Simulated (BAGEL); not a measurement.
# HF/def2-SVP (density fitting with cc-pvqz-jkfit) run of C3H9As (trimethylarsine)

Aim: the vertical singlet–triplet gap of C3H9As (trimethylarsine) at HF/def2-SVP (density fitting with cc-pvqz-jkfit), from 2 runs. 

Program for the calculation: BAGEL 1.2.2.

5 further runs of the same task are left out: 3 that didn't finish, 2 set aside as unsound or not needed. Runs told in other sessions of the task aren't counted.

**Measured values to compare with.**

From NIST CCCBDB, for the gas: dipole moment 0.86 D.

The results are compared with them further down.

### 1 The molecule

C3H9As has 13 atoms, charge 0, and is taken as a singlet. SMILES: `C[As](C)C`. The coordinates come from a PBE0-D4/def2-TZVP relaxation.

Bond lengths: C1–As2 1.965 Å, As2–C3 1.965 Å, As2–C4 1.965 Å, C1–H5 1.091 Å, C1–H6 1.092 Å, C1–H7 1.091 Å, C3–H8 1.092 Å, C3–H9 1.091 Å, C3–H10 1.091 Å, C4–H11 1.091 Å, C4–H12 1.091 Å, C4–H13 1.092 Å. Some angles: C1–As2–C3 97.0°, C1–As2–C4 97.0°, C3–As2–C4 97.0°, As2–C1–H5 109.3°, As2–C1–H6 111.2°, As2–C1–H7 109.3°, As2–C3–H8 111.2°, As2–C3–H9 109.3°, As2–C3–H10 109.3°, As2–C4–H11 109.3°.

### 2 The energy at HF/def2-SVP (density fitting with cc-pvqz-jkfit)

Input file calc.json:

```json
{ "bagel": [

{
  "title": "molecule",
  "basis": "svp",
  "df_basis": "cc-pvqz-jkfit",
  "angstrom": true,
  "geometry": [
    { "atom": "C", "xyz": [   -0.578820,    1.430200,   -0.712790 ] },
    { "atom": "As", "xyz": [    0.598620,   -0.138390,   -0.831370 ] },
    { "atom": "C", "xyz": [    1.408560,    0.036190,    0.950320 ] },
    { "atom": "C", "xyz": [   -0.748800,   -1.485090,   -0.349960 ] },
    { "atom": "H", "xyz": [    0.022340,    2.338700,   -0.772010 ] },
    { "atom": "H", "xyz": [   -1.142220,    1.430610,    0.222580 ] },
    { "atom": "H", "xyz": [   -1.274840,    1.424070,   -1.552920 ] },
    { "atom": "H", "xyz": [    0.645290,    0.175720,    1.718620 ] },
    { "atom": "H", "xyz": [    1.985860,   -0.862000,    1.174550 ] },
    { "atom": "H", "xyz": [    2.087030,    0.890550,    0.956780 ] },
    { "atom": "H", "xyz": [   -0.256340,   -2.442970,   -0.176020 ] },
    { "atom": "H", "xyz": [   -1.450900,   -1.605410,   -1.176320 ] },
    { "atom": "H", "xyz": [   -1.295780,   -1.192150,    0.548560 ] }
  ]
},
{
  "title": "hf"
},
{
  "title": "print",
  "file": "orbitals.molden",
  "orbitals": true
}

]}
```

Run with:

```console
BAGEL_NUM_THREADS=1 BAGEL calc.json > calc.out
```

The log of the run:

```text
* using 1 threads per process

  ===============================================================
  ===============================================================

  *** Geometry ***

  { "atom" : "C", "xyz" : [     -1.093811,      2.702686,     -1.346978 ] },
  { "atom" : "As", "xyz" : [      1.131228,     -0.261519,     -1.571062 ] },
  { "atom" : "C", "xyz" : [      2.661793,      0.068389,      1.795845 ] },
  { "atom" : "C", "xyz" : [     -1.415027,     -2.806413,     -0.661329 ] },
  { "atom" : "H", "xyz" : [      0.042216,      4.419502,     -1.458887 ] },
  { "atom" : "H", "xyz" : [     -2.158483,      2.703461,      0.420615 ] },
  { "atom" : "H", "xyz" : [     -2.409098,      2.691102,     -2.934593 ] },
  { "atom" : "H", "xyz" : [      1.219421,      0.332063,      3.247721 ] },
  { "atom" : "H", "xyz" : [      3.752732,     -1.628944,      2.219578 ] },
  { "atom" : "H", "xyz" : [      3.943915,      1.682896,      1.808052 ] },
  { "atom" : "H", "xyz" : [     -0.484412,     -4.616544,     -0.332630 ] },
  { "atom" : "H", "xyz" : [     -2.741804,     -3.033785,     -2.222923 ] },
  { "atom" : "H", "xyz" : [     -2.448669,     -2.252837,      1.036628 ] },

  Number of auxiliary basis functions:      995

  Since a DF basis is specified, we compute 2- and 3-index integrals:
    o Being stored without compression. Storage requirement is 0.113 GB

  Number of basis functions:      119
  Number of electrons      :       60

    * METHOD: MOLECULE                             1.23

  *** RHF ***

  === Nuclear Repulsion ===
   290.9523806721

      * DIIS with orbital gradients will be used.

  === RHF iteration (svp) ===
      0      -2352.49578509          0.01243255           0.48
      1      -2352.64620510          0.00586465           0.48
      2      -2352.67554441          0.00112406           0.48
      3      -2352.67753101          0.00022148           0.49
      4      -2352.67758855          0.00006028           0.48
      5      -2352.67759583          0.00001723           0.45
      6      -2352.67759667          0.00000585           0.41
      7      -2352.67759678          0.00000103           0.44
      8      -2352.67759678          0.00000028           0.46
      9      -2352.67759678          0.00000007           0.42
     10      -2352.67759678          0.00000003           0.40
     11      -2352.67759678          0.00000000           0.41
    * SCF iteration converged.

    * Permanent dipole moment:
           (    0.241823,    -0.055896,    -0.335816) a.u.

    * METHOD: HF                                   6.18

    * METHOD: PRINT                                0.02

  ===============================================================
```

It took 7.8 s on 1 thread of Arm Neoverse V2, shared host; peak memory 0.35 GiB.

### 3 The triplet at the same level

Input file hf.json:

```json
{ "bagel": [

{
  "title": "molecule",
  "basis": "svp",
  "df_basis": "cc-pvqz-jkfit",
  "angstrom": true,
  "geometry": [
    { "atom": "C", "xyz": [   -0.578820,    1.430200,   -0.712790 ] },
    { "atom": "As", "xyz": [    0.598620,   -0.138390,   -0.831370 ] },
    { "atom": "C", "xyz": [    1.408560,    0.036190,    0.950320 ] },
    { "atom": "C", "xyz": [   -0.748800,   -1.485090,   -0.349960 ] },
    { "atom": "H", "xyz": [    0.022340,    2.338700,   -0.772010 ] },
    { "atom": "H", "xyz": [   -1.142220,    1.430610,    0.222580 ] },
    { "atom": "H", "xyz": [   -1.274840,    1.424070,   -1.552920 ] },
    { "atom": "H", "xyz": [    0.645290,    0.175720,    1.718620 ] },
    { "atom": "H", "xyz": [    1.985860,   -0.862000,    1.174550 ] },
    { "atom": "H", "xyz": [    2.087030,    0.890550,    0.956780 ] },
    { "atom": "H", "xyz": [   -0.256340,   -2.442970,   -0.176020 ] },
    { "atom": "H", "xyz": [   -1.450900,   -1.605410,   -1.176320 ] },
    { "atom": "H", "xyz": [   -1.295780,   -1.192150,    0.548560 ] }
  ]
},
{
  "title": "uhf",
  "nopen": 2
},
{
  "title": "print",
  "file": "orbitals.molden",
  "orbitals": true
}

]}
```

Run with:

```console
BAGEL_NUM_THREADS=1 BAGEL hf.json > hf.out
```

The log of the run:

```text
* using 1 threads per process

  ===============================================================
  ===============================================================

  *** Geometry ***

  { "atom" : "C", "xyz" : [     -1.093811,      2.702686,     -1.346978 ] },
  { "atom" : "As", "xyz" : [      1.131228,     -0.261519,     -1.571062 ] },
  { "atom" : "C", "xyz" : [      2.661793,      0.068389,      1.795845 ] },
  { "atom" : "C", "xyz" : [     -1.415027,     -2.806413,     -0.661329 ] },
  { "atom" : "H", "xyz" : [      0.042216,      4.419502,     -1.458887 ] },
  { "atom" : "H", "xyz" : [     -2.158483,      2.703461,      0.420615 ] },
  { "atom" : "H", "xyz" : [     -2.409098,      2.691102,     -2.934593 ] },
  { "atom" : "H", "xyz" : [      1.219421,      0.332063,      3.247721 ] },
  { "atom" : "H", "xyz" : [      3.752732,     -1.628944,      2.219578 ] },
  { "atom" : "H", "xyz" : [      3.943915,      1.682896,      1.808052 ] },
  { "atom" : "H", "xyz" : [     -0.484412,     -4.616544,     -0.332630 ] },
  { "atom" : "H", "xyz" : [     -2.741804,     -3.033785,     -2.222923 ] },
  { "atom" : "H", "xyz" : [     -2.448669,     -2.252837,      1.036628 ] },

  Number of auxiliary basis functions:      995

  Since a DF basis is specified, we compute 2- and 3-index integrals:
    o Being stored without compression. Storage requirement is 0.113 GB

  Number of basis functions:      119
  Number of electrons      :       60

    * METHOD: MOLECULE                             1.27

  *** Open-shell HF ***

  === Nuclear Repulsion ===
   290.9523806721

      * DIIS with orbital gradients will be used.

  === UHF iteration (svp) ===
      0      -2352.25212870          0.02442425           0.83
      1      -2352.43161294          0.01223295           0.86
      2      -2352.46681522          0.00591246           0.88
      3      -2352.47631801          0.00109479           0.87
      4      -2352.47805027          0.00039399           0.89
      5      -2352.47832358          0.00019249           0.87
      6      -2352.47846745          0.00007716           0.84
      7      -2352.47850298          0.00005274           0.83
      8      -2352.47852252          0.00003655           0.82
      9      -2352.47853759          0.00001291           0.87
     10      -2352.47853847          0.00000477           0.86
     11      -2352.47853860          0.00000220           0.91
     12      -2352.47853865          0.00000094           0.87
     13      -2352.47853866          0.00000067           0.92
     14      -2352.47853867          0.00000059           0.90
     15      -2352.47853867          0.00000055           0.92
     16      -2352.47853868          0.00000053           0.84
     17      -2352.47853868          0.00000053           0.88
     18      -2352.47853869          0.00000052           0.86
     19      -2352.47853870          0.00000050           0.80
     20      -2352.47853872          0.00000047           0.87
     21      -2352.47853874          0.00000044           0.79
     22      -2352.47853878          0.00000037           0.83
     23      -2352.47853881          0.00000028           0.81
     24      -2352.47853884          0.00000019           0.83
     25      -2352.47853884          0.00000011           0.84
     26      -2352.47853884          0.00000008           0.81
     27      -2352.47853884          0.00000005           0.87
     28      -2352.47853884          0.00000003           0.82
     29      -2352.47853884          0.00000002           0.81
     30      -2352.47853884          0.00000001           0.78
     31      -2352.47853884          0.00000001           0.84
    * SCF iteration converged.

    * S^2 (UHF) is 2.0130

    * Permanent dipole moment:
           (    0.188713,    -0.024096,    -0.105786) a.u.

    * METHOD: UHF                                 27.93

    * METHOD: PRINT                                0.02

  ===============================================================
```

Run time: 30 s. Hardware: 1 thread of Arm Neoverse V2, shared host; peak memory 0.35 GiB.

### 4 What came out

Level: HF/def2-SVP (density fitting with cc-pvqz-jkfit).

| quantity | value |
| --- | --- |
| singlet: total energy | -2352.67760 Eh |
| singlet: dipole moment | 1.06 D |
| singlet: HOMO energy | -8.90 eV |
| singlet: LUMO energy | 4.57 eV |
| singlet: HOMO–LUMO gap | 13.47 eV |
| triplet: total energy | -2352.47854 Eh |
| triplet: dipole moment | 0.55 D |
| triplet: ⟨S²⟩ | 2.013 |
| vertical energy of the triplet above the singlet | 5.417 eV |

At this shape the triplet lies 5.42 eV (523 kJ/mol) above the singlet. At HF/def2-SVP: The measured dipole moment is 0.86 D (NIST CCCBDB); the computed value is 0.20 D (23 %) too high.
